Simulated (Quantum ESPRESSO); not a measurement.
# MoRu (P-6m2) in Quantum ESPRESSO: further runs, part 2 of 2

Quantum ESPRESSO 7.5.

## 4. Relaxation of cell and atoms, PBEsol, target pressure 5 GPa, at which the enthalpy is minimised

Input file pw.in:

```
&CONTROL
  calculation = 'vc-relax'
  prefix = 'pwscf'
  outdir = './tmp'
  pseudo_dir = './pseudo'
  tprnfor = .true.
  tstress = .true.
  disk_io = 'low'
  nstep = 40
  forc_conv_thr = 0.0004
  etot_conv_thr = 1d-05
/
&SYSTEM
  ibrav = 0
  nat = 2
  ntyp = 2
  ecutwfc = 52
  ecutrho = 414
  nbnd = 22
  occupations = 'smearing'
  smearing = 'fd'
  degauss = 0.00367493
/
&ELECTRONS
  conv_thr = 4d-10
  electron_maxstep = 120
  mixing_beta = 0.5
/
&IONS
  ion_dynamics = 'bfgs'
/
&CELL
  cell_dynamics = 'bfgs'
  press = 50
  press_conv_thr = 0.3
/
ATOMIC_SPECIES
Ru   101.0700 ru_pbesol_v1.2.uspp.F.UPF
Mo    95.9500 mo_pbesol_v1.uspp.F.UPF
CELL_PARAMETERS angstrom
   2.7774147960    0.0000000000    0.0000000000
  -1.3887073980    2.4053117702    0.0000000000
   0.0000000000    0.0000000000    4.4637070000
ATOMIC_POSITIONS crystal
Ru     0.3333333333    0.6666666667    0.5000000000
Mo     0.6666666667    0.3333333333    0.0000000000
K_POINTS automatic
11 11 6 0 0 0
```

Potentials or basis: GBRV 1.5 PBEsol.

The run is started by

```console
$ OMP_NUM_THREADS=1 mpirun -n 2 pw.x -nk 2 -in pw.in > pw.out
```

pw.out:

```text
This program is part of the open-source Quantum ESPRESSO suite
     for quantum simulation of materials; please cite
[... 13 lines left out ...]
     --------------------
     sticks:   dense  smooth     PW     G-vecs:    dense   smooth      PW
     Sum         769     385    121                28543    10143    1785

     Using Slab Decomposition

     bravais-lattice index     =            0
     lattice parameter (alat)  =       5.2486  a.u.
     unit-cell volume          =     201.2354 (a.u.)^3
     number of atoms/cell      =            2
     number of atomic types    =            2
     number of electrons       =        30.00
     number of Kohn-Sham states=           22
     kinetic-energy cutoff     =      52.0000  Ry
     charge density cutoff     =     414.0000  Ry
     scf convergence threshold =      4.0E-10
     mixing beta               =       0.5000
     number of iterations used =            8  plain     mixing
     energy convergence thresh.=      1.0E-05
[... 3320 lines left out ...]
                       cart. coord. in units 2pi/alat
        k(    1) = (   0.0000000   0.0000000   0.0000000), wk =   0.0027548
        k(    2) = (   0.0000000  -0.0000000   0.1061892), wk =   0.0055096
        k(    3) = (   0.0000000  -0.0000000   0.2123784), wk =   0.0055096
        k(    4) = (  -0.0000000   0.0000000  -0.3185676), wk =   0.0027548
        k(    5) = (  -0.0000000   0.1068106   0.0000000), wk =   0.0165289
        k(    6) = (  -0.0000000   0.1068106   0.1061892), wk =   0.0330579
[... 56 lines left out ...]
        k(   63) = (   0.2775020   0.5874582   0.2123784), wk =   0.0330579
        k(   64) = (   0.2775020   0.5874582  -0.3185676), wk =   0.0165289

     Dense  grid:    27089 G-vectors     FFT dimensions: (  36,  36,  54)

     Smooth grid:     9571 G-vectors     FFT dimensions: (  24,  24,  40)

     Initial potential from superposition of free atoms

     starting charge      28.9990, renormalised to      30.0000

     negative rho (up, down):  7.226E-02 0.000E+00
     Starting wfcs are   26 randomized atomic wfcs

     Self-consistent Calculation

     iteration #  1     ecut=    52.00 Ry     beta= 0.50
     Davidson diagonalization with overlap
     ethr =  1.00E-06,  avg # of iterations = 15.2
[... 532 lines left out ...]
     negative rho (up, down):  7.320E-02 0.000E+00
          total   stress  (Ry/bohr**3)                   (kbar)     P=       49.52
   0.00033687  -0.00000000   0.00000000           49.55       -0.00        0.00
  -0.00000000   0.00033687  -0.00000000           -0.00       49.55       -0.00
   0.00000000  -0.00000000   0.00033623            0.00       -0.00       49.46

=------------------------------------------------------------------------------=
   JOB DONE.
=------------------------------------------------------------------------------=
```

It took 1.8 min on 2 MPI ranks of AMD EPYC 7R43 (Zen 3), shared host; peak memory 0.28 GiB.

Results:

- Free energy: -4538.5522 eV
- Relaxed volume: 14.06 Å³/atom
- Relaxed cell: a = 2.730 Å, b = 2.730 Å, c = 4.359 Å, α = 90.00°, β = 90.00°, γ = 120.00°
- Space group after relaxing (to 0.05 Å): P-6m2 (No. 187)
- Energy change on relaxing (the enthalpy is what falls): -20.8 meV/atom
- Ionic steps: 6
- Pressure after relaxing: 5.0 GPa
- Band gap on the k mesh: none (metal or under the smearing width)

The path:
| step | energy change (eV) | largest force (eV/Å) | pressure (GPa) | volume (Å³) |
| --- | --- | --- | --- | --- |
| 1 | 0.0000 | 0.0000 | -11.77 | 29.82 |
| 2 | 0.0066 | 0.0000 | 14.82 | 27.34 |
| 3 | -0.0437 | 0.0000 | 4.10 | 28.21 |
| 4 | -0.0416 | 0.0000 | 4.96 | 28.13 |
| 5 | -0.0415 | 0.0000 | 5.01 | 28.13 |
| 6 | -0.0415 | 0.0000 | 5.00 | 28.13 |

Final structure:
```xyz
2
Lattice="2.7296 0.0000 0.0000 -1.3648 2.3639 0.0000 0.0000 0.0000 4.3592" Properties=species:S:1:pos:R:3 pbc="T T T"
Ru    0.0000    1.5760    2.1796
Mo    1.3648    0.7880    0.0000
```

Levels at points of the mesh, in eV from the Fermi level:
```tsv
k point	band 11	band 12	band 13	band 14	band 15	band 16	band 17	band 18	band 19	band 20
(0.00, 0.00, 0.00)	-1.95	-1.95	-1.42	-0.42	-0.42	-0.34	-0.34	1.84	3.13	3.13
(0.00, 0.00, -0.50)	-2.22	-2.17	-2.17	-1.44	-1.42	-1.42	1.43	1.43	2.95	2.95
```

## 5. Relaxation of cell and atoms, PBEsol, target pressure 10 GPa, at which the enthalpy is minimised

Edit pw.in of step 4 so:

```diff
@@ -14,2 +14,3 @@
   ibrav = 0
+  celldm(1) = 8
   nat = 2
@@ -33,3 +34,3 @@
   cell_dynamics = 'bfgs'
-  press = 50
+  press = 100
   press_conv_thr = 0.3
@@ -39,6 +40,6 @@
 Mo    95.9500 mo_pbesol_v1.uspp.F.UPF
-CELL_PARAMETERS angstrom
-   2.7774147960    0.0000000000    0.0000000000
-  -1.3887073980    2.4053117702    0.0000000000
-   0.0000000000    0.0000000000    4.4637070000
+CELL_PARAMETERS alat
+  0.6560691623654   0.0000000000000   0.0000000000000
+ -0.3280345811827   0.5681725612521   0.0000000000000
+  0.0000000000000   0.0000000000000   1.0543979663219
 ATOMIC_POSITIONS crystal
```

The run is started by

```console
$ OMP_NUM_THREADS=1 mpirun -n 2 pw.x -nk 2 -in pw.in > pw.out
```

Wall time 96 s (2 MPI ranks of AMD EPYC 7R43 (Zen 3), shared host); peak memory 0.26 GiB.

The run converged. Its results:

```yaml
Free_energy: -4538.5326 eV
Relaxed_volume: 13.86 Å³/atom
Relaxed_cell: a = 2.716 Å, b = 2.716 Å, c = 4.339 Å, α = 90.00°, β = 90.00°, γ = 120.00°
Space_group_after_relaxing_to_0.05_Å: P-6m2 (No. 187)
Energy_change_on_relaxing_the_enthalpy_is_what_falls: -11.1 meV/atom
Ionic_steps: 5
Pressure_after_relaxing: 9.9 GPa
Band_gap_on_the_k_mesh: none (metal or under the smearing width)
```

Step by step:
| step | energy change (eV) | largest force (eV/Å) | pressure (GPa) | volume (Å³) |
| --- | --- | --- | --- | --- |
| 1 | 0.0000 | 0.0000 | -11.77 | 29.82 |
| 2 | 0.0945 | 0.0000 | 25.04 | 26.63 |
| 3 | -0.0298 | 0.0000 | 8.35 | 27.85 |
| 4 | -0.0227 | 0.0000 | 9.90 | 27.72 |
| 5 | -0.0221 | 0.0000 | 10.01 | 27.71 |

Final structure:
```
Ru Mo
1.0
     2.71570    0.00000    0.00000
    -1.35785    2.35186    0.00000
     0.00000    0.00000    4.33897
Ru Mo
1 1
Cartesian
  0.0000 1.5679 2.1695
  1.3578 0.7840 0.0000
```

Levels at points of the mesh, in eV from the Fermi level:
| k point | band 13 | band 14 | band 15 | band 16 | band 17 | band 18 |
| --- | --- | --- | --- | --- | --- | --- |
| (0.00, 0.00, 0.00) | -1.46 | -0.43 | -0.43 | -0.36 | -0.36 | 1.89 |
| (0.00, 0.00, -0.50) | -2.22 | -1.47 | -1.45 | -1.45 | 1.46 | 1.46 |

## 6. Relaxation of cell and atoms, PBEsol, target pressure 20 GPa, at which the enthalpy is minimised

Edit pw.in of step 5 so:

```diff
@@ -14,3 +14,2 @@
   ibrav = 0
-  celldm(1) = 8
   nat = 2
@@ -34,3 +33,3 @@
   cell_dynamics = 'bfgs'
-  press = 100
+  press = 200
   press_conv_thr = 0.3
@@ -40,6 +39,6 @@
 Mo    95.9500 mo_pbesol_v1.uspp.F.UPF
-CELL_PARAMETERS alat
-  0.6560691623654   0.0000000000000   0.0000000000000
- -0.3280345811827   0.5681725612521   0.0000000000000
-  0.0000000000000   0.0000000000000   1.0543979663219
+CELL_PARAMETERS angstrom
+   2.7774147960    0.0000000000    0.0000000000
+  -1.3887073980    2.4053117702    0.0000000000
+   0.0000000000    0.0000000000    4.4637070000
 ATOMIC_POSITIONS crystal
```

Potentials or basis: GBRV 1.5 PBEsol.

The run is started by

```console
$ OMP_NUM_THREADS=1 mpirun -n 2 pw.x -nk 2 -in pw.in > pw.out
```

Run time: 1.7 min. Hardware: 2 MPI ranks of AMD EPYC 7R43 (Zen 3), shared host; peak memory 0.24 GiB.

It converged, with:

* Free energy: -4538.4631 eV
* Relaxed volume: 13.48 Å³/atom
* Relaxed cell: a = 2.691 Å, b = 2.691 Å, c = 4.301 Å, α = 90.00°, β = 90.00°, γ = 120.00°
* Space group after relaxing (to 0.05 Å): P-6m2 (No. 187)
* Energy change on relaxing (the enthalpy is what falls): +23.5 meV/atom
* Ionic steps: 5
* Pressure after relaxing: 19.9 GPa
* Band gap on the k mesh: none (metal or under the smearing width)

Step by step:
```csv
step,energy change (eV),largest force (eV/Å),pressure (GPa),volume (Å³)
1,0.0000,0.0000,-11.77,29.82
2,0.4114,0.0000,49.32,25.25
3,0.0153,0.0000,16.03,27.25
4,0.0436,0.0000,19.61,27.00
5,0.0470,0.0000,20.01,26.97
```

Final structure:
```
Ru Mo
1.0
     2.69066    0.00000    0.00000
    -1.34533    2.33018    0.00000
     0.00000    0.00000    4.30139
Ru Mo
1 1
Direct
  0.33333 0.66667 0.50000
  0.66667 0.33333 0.00000
```

Levels at points of the mesh, in eV from the Fermi level:
| k point | band 13 | band 14 | band 15 | band 16 | band 17 | band 18 |
| --- | --- | --- | --- | --- | --- | --- |
| (0.00, 0.00, 0.00) | -1.54 | -0.45 | -0.45 | -0.40 | -0.40 | 1.98 |
| (0.00, 0.00, -0.50) | -2.30 | -1.53 | -1.52 | -1.52 | 1.51 | 1.51 |

## 7. Relaxation of cell and atoms, PBEsol, target pressure 30 GPa, at which the enthalpy is minimised

Edit pw.in of step 6 so:

```diff
@@ -33,3 +33,3 @@
   cell_dynamics = 'bfgs'
-  press = 200
+  press = 300
   press_conv_thr = 0.3
```

The run is started by

```console
$ OMP_NUM_THREADS=1 mpirun -n 2 pw.x -nk 2 -in pw.in > pw.out
```

It took 1.9 min on 2 MPI ranks of AMD EPYC 7R43 (Zen 3), shared host; peak memory 0.28 GiB.

It converged, with:

- Free energy: -4538.3616 eV
- Relaxed volume: 13.16 Å³/atom
- Relaxed cell: a = 2.668 Å, b = 2.668 Å, c = 4.268 Å, α = 90.00°, β = 90.00°, γ = 120.00°
- Space group after relaxing (to 0.05 Å): P-6m2 (No. 187)
- Energy change on relaxing (the enthalpy is what falls): +74.1 meV/atom
- Ionic steps: 6
- Pressure after relaxing: 29.9 GPa
- Band gap on the k mesh: none (metal or under the smearing width)

Step by step:
```csv
step,energy change (eV),largest force (eV/Å),pressure (GPa),volume (Å³)
1,0.0000,0.0000,-11.77,29.82
2,0.9436,0.0000,79.57,23.91
3,0.0707,0.0000,22.59,26.79
4,0.1370,0.0000,28.99,26.38
5,0.1487,0.0000,30.03,26.31
6,0.1483,0.0000,29.99,26.32
```

Final structure:
```yaml
crystal:
  lattice:
    - [2.66839, 0.00000, 0.00000]
    - [-1.33419, 2.31089, 0.00000]
    - [0.00000, 0.00000, 4.26785]
  atoms:
    - { symbol: Ru, position: [0.33333, 0.66667, 0.50000] }
    - { symbol: Mo, position: [0.66667, 0.33333, 0.00000] }
```

Levels at points of the mesh, in eV from the Fermi level:
| k point | band 13 | band 14 | band 15 | band 16 | band 17 | band 18 |
| --- | --- | --- | --- | --- | --- | --- |
| (0.00, 0.00, 0.00) | -1.62 | -0.48 | -0.48 | -0.43 | -0.43 | 2.06 |
| (0.00, 0.00, -0.50) | -2.34 | -1.59 | -1.59 | -1.58 | 1.55 | 1.55 |

## 8. Overview

```tsv
cell	gap on the mesh (eV)	pressure (GPa)
relaxed to 0.3 kbar	none	0.0
relaxed to 2 GPa	none	2.0
relaxed to 5 GPa	none	5.0
relaxed to 10 GPa	none	9.9
relaxed to 20 GPa	none	19.9
relaxed to 30 GPa	none	29.9
```

Alike in all rows: task relaxation of cell and atoms; level PBEsol; potentials or basis GBRV 1.5 PBEsol; no spin polarisation; k mesh 11 × 11 × 6; cutoff (eV) 707; smearing fermi-dirac 0.05 eV.

Absolute energies hang on the potentials; compare differences alone.
